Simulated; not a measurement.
# NiCl4 (triplet): geometry optimisation

Where does this start of NiCl4 (triplet) end when it is relaxed?

Method: UKS PBE0/def2-TZVP; program: unnamed code, Gaussian basis.

### 1 The system as given

5 atoms, charge 0, spin multiplicity 3.

Atoms are counted from 1 here; the program's logs count them from 0.

Bond lengths: Ni1–Cl2 2.045 Å, Ni1–Cl3 2.045 Å, Ni1–Cl4 2.045 Å, Ni1–Cl5 2.045 Å. Angles: Cl2–Ni1–Cl3 96.2°, Cl2–Ni1–Cl4 96.2°, Cl2–Ni1–Cl5 141.5°, Cl3–Ni1–Cl4 141.5°, Cl3–Ni1–Cl5 96.2°, Cl4–Ni1–Cl5 96.2°.

The start was built by rule and, where that kept it together, relaxed with GFN2-xTB. Sticks and bond lists go by distance. 

### 2 Relaxation

in.yaml reads:

```yaml
crystal:
  periodic: [false, false, false]
  atoms:
    - {symbol: Ni, position_ang: [0.000000, 0.000000, 0.000000]}
    - {symbol: Cl, position_ang: [0.674287, 1.367618, 1.362407]}
    - {symbol: Cl, position_ang: [-0.673254, -1.362459, 1.368074]}
    - {symbol: Cl, position_ang: [-0.673470, 1.362863, -1.367566]}
    - {symbol: Cl, position_ang: [0.672437, -1.368022, -1.362915]}
basis:
  gaussian: {orbitals: def2-TZVP}
magnetization: {spin_polarized: true, initial_magnetization: 2}
hamiltonian: {xc: pbe0}
relax: {f_tol: 0.004, max_steps: 80}
```

Launch:

```sh
$ dft run in.yaml --threads 1 --pin off --events-out ev --progress --plain --max-ram 2176MiB
```

Standard output:

```text
Functional definition: PBE0
  name "PBE0"
  cite "Adamo & Barone, J. Chem. Phys. 110, 6158 (1999) doi:10.1063/1.478522"
  cite "Perdew, Burke & Ernzerhof, Phys. Rev. Lett. 77, 3865 (1996) doi:10.1103/PhysRevLett.77.3865"
  parent pbe
  parameter a = 0.25
  parameter kappa = 0.804
  parameter beta = 0.06672455060314922
  exchange = (1 - a)*pbe_x(kappa = kappa, mu = beta*pi^2/3) + a*exact_x
  correlation = pbe_c(beta = beta)
1442 factors; integrals over basis functions are off by at most 2.0e-4 eV
mean field evaluation 1: about -91111.8974 eV, gradient 2.2e1 eV
mean field evaluation 2: about -91080.4863 eV, gradient 1.2e2 eV
mean field evaluation 4: about -91113.2214 eV, gradient 8.9e0 eV
mean field evaluation 8: about -91113.6090 eV, gradient 5.3e-1 eV
mean field evaluation 16: about -91113.6134 eV, gradient 3.6e-3 eV
mean field evaluation 32: about -91113.5046 eV, gradient 1.4e0 eV
mean field -91113.61339266 eV, -3348.3635331551 hartree, gradient 5.1e-6 eV, S^2 2.031561; 4 other end points of the search recorded, 0 dependent functions left out
the calculation of the forces begins
reference -91113.61342155 eV, -3348.3635342165 hartree; 49, 47 occupied and 144, 146 virtual orbitals, 1442 factors
relax step   1: F+E_penalty+E_count = -91113.61339266 eV  Δ(F+E_penalty+E_count) = +0.000e0 eV  max|allowed force component| = 5.881e-1 eV/Å  Δτ_max = 0.0000 Å  (131 SCF iters, accepted)
these checks for a lower state are left out or cut short: starts, cluster_reference, orbital_swaps, neighbouring_geometries, increment
1442 factors; integrals over basis functions are off by at most 1.8e-4 eV
mean field -91113.75627677 eV, -3348.3687840490 hartree, gradient 1.5e-5 eV, S^2 2.055260; 0 other end points of the search recorded, 0 dependent functions left out
the calculation of the forces begins
reference -91113.75630581 eV, -3348.3687851165 hartree; 49, 47 occupied and 144, 146 virtual orbitals, 1442 factors
relax step   2: F+E_penalty+E_count = -91113.75627677 eV  Δ(F+E_penalty+E_count) = -1.429e-1 eV  max|allowed force component| = 6.930e-2 eV/Å  Δτ_max = 0.1132 Å  (93 SCF iters, accepted)
these checks for a lower state are left out or cut short: starts, cluster_reference, orbital_swaps, neighbouring_geometries, increment
1442 factors; integrals over basis functions are off by at most 1.6e-4 eV
mean field evaluation 64: about -91113.7791 eV, gradient 2.5e-5 eV
mean field -91113.77906467 eV, -3348.3696214892 hartree, gradient 2.5e-5 eV, S^2 2.072857; 0 other end points of the search recorded, 0 dependent functions left out
the calculation of the forces begins
reference -91113.77909392 eV, -3348.3696225639 hartree; 49, 47 occupied and 144, 146 virtual orbitals, 1442 factors
relax step   3: F+E_penalty+E_count = -91113.77906467 eV  Δ(F+E_penalty+E_count) = -2.279e-2 eV  max|allowed force component| = 7.536e-2 eV/Å  Δτ_max = 0.1163 Å  (104 SCF iters, accepted)
these checks for a lower state are left out or cut short: starts, cluster_reference, orbital_swaps, neighbouring_geometries, increment
1442 factors; integrals over basis functions are off by at most 1.5e-4 eV
mean field -91113.78091613 eV, -3348.3696895290 hartree, gradient 2.7e-5 eV, S^2 2.071493; 0 other end points of the search recorded, 0 dependent functions left out
the calculation of the forces begins
reference -91113.78094539 eV, -3348.3696906042 hartree; 49, 47 occupied and 144, 146 virtual orbitals, 1442 factors
relax step   4: F+E_penalty+E_count = -91113.78091613 eV  Δ(F+E_penalty+E_count) = -1.851e-3 eV  max|allowed force component| = 2.043e-2 eV/Å  Δτ_max = 0.0149 Å  (103 SCF iters, accepted)
these checks for a lower state are left out or cut short: starts, cluster_reference, orbital_swaps, neighbouring_geometries, increment
1442 factors; integrals over basis functions are off by at most 1.5e-4 eV
mean field -91113.78105605 eV, -3348.3696946708 hartree, gradient 1.5e-5 eV, S^2 2.069849; 0 other end points of the search recorded, 0 dependent functions left out
the calculation of the forces begins
reference -91113.78108529 eV, -3348.3696957455 hartree; 49, 47 occupied and 144, 146 virtual orbitals, 1442 factors
relax step   5: F+E_penalty+E_count = -91113.78105605 eV  Δ(F+E_penalty+E_count) = -1.399e-4 eV  max|allowed force component| = 6.709e-4 eV/Å  Δτ_max = 0.0024 Å  (56 SCF iters, accepted)
1442 factors; integrals over basis functions are off by at most 1.5e-4 eV
mean field evaluation 96: about -91113.7811 eV, gradient 2.5e-2 eV
mean field -91113.78105605 eV, -3348.3696946708 hartree, gradient 1.5e-5 eV, S^2 2.069849; 5 other end points of the search recorded, 0 dependent functions left out
the calculation of the forces begins
reference -91113.78108529 eV, -3348.3696957455 hartree; 49, 47 occupied and 144, 146 virtual orbitals, 1442 factors
Total energy: -91113.78108529 eV, -3348.3696957455 hartree
Atom 0 at    -0.000000     0.000000    -0.000000 Å, force     0.000000    -0.000000     0.000000 eV/Å
Atom 1 at     0.902794     1.337146     1.332032 Å, force     0.000577     0.000671     0.000668 eV/Å
Atom 2 at    -0.901784    -1.332102     1.337757 Å, force    -0.000577    -0.000668     0.000671 eV/Å
Atom 3 at    -0.901995     1.332643    -1.337077 Å, force    -0.000577     0.000668    -0.000670 eV/Å
Atom 4 at     0.900985    -1.337687    -1.332713 Å, force     0.000576    -0.000671    -0.000668 eV/Å
Dipole moment:     0.000000    -0.000000    -0.000000 e Å
```

Wall time 3.9 min (1 thread of Arm Neoverse V2, shared host); peak memory 0.79 GiB.

Along the way:

| step | energy from step 1 (eV) | largest force component (eV/Å) |
| --- | --- | --- |
| 1 | 0.0000 | 0.5881 |
| 2 | -0.1429 | 0.0693 |
| 3 | -0.1657 | 0.0754 |
| 4 | -0.1675 | 0.0204 |
| 5 | -0.1677 | 0.0007 |

Distances of close pairs at the start and the end, largest changes first:

| bond | before (Å) | after (Å) | change (Å) |
| --- | --- | --- | --- |
| Ni1–Cl3 | 2.045 | 2.092 | +0.047 |
| Ni1–Cl4 | 2.045 | 2.092 | +0.047 |
| Ni1–Cl5 | 2.045 | 2.092 | +0.047 |
| Ni1–Cl2 | 2.045 | 2.092 | +0.047 |

Mulliken charges at the end point, from the report:

| atom | value (e) |
| --- | --- |
| Ni1 | 0.46 |
| Cl2 | -0.11 |
| Cl3 | -0.11 |
| Cl4 | -0.11 |
| Cl5 | -0.11 |

At the end: Bond lengths: Ni1–Cl2 2.092 Å, Ni1–Cl3 2.092 Å, Ni1–Cl4 2.092 Å, Ni1–Cl5 2.092 Å. Angles: Cl2–Ni1–Cl3 100.7°, Cl2–Ni1–Cl4 100.7°, Cl2–Ni1–Cl5 128.9°, Cl3–Ni1–Cl4 128.9°, Cl3–Ni1–Cl5 100.7°, Cl4–Ni1–Cl5 100.7°.

### 3 What came out

| quantity | value |
| --- | --- |
| steps | 5 |
| energy gained | 0.168 eV |
| shift from the start (rms) | 0.208 Å |
| total energy | -91113.7811 eV |
| dipole moment | 0.00 D |
| ⟨S²⟩ | 2.070 |

In words: The bonds of the start are those of the end. Ni1–Cl3 went from 2.045 to 2.092 Å. No vibrations were run, so this is a stationary point, not a proven minimum, and this spin need not be the ground state's.
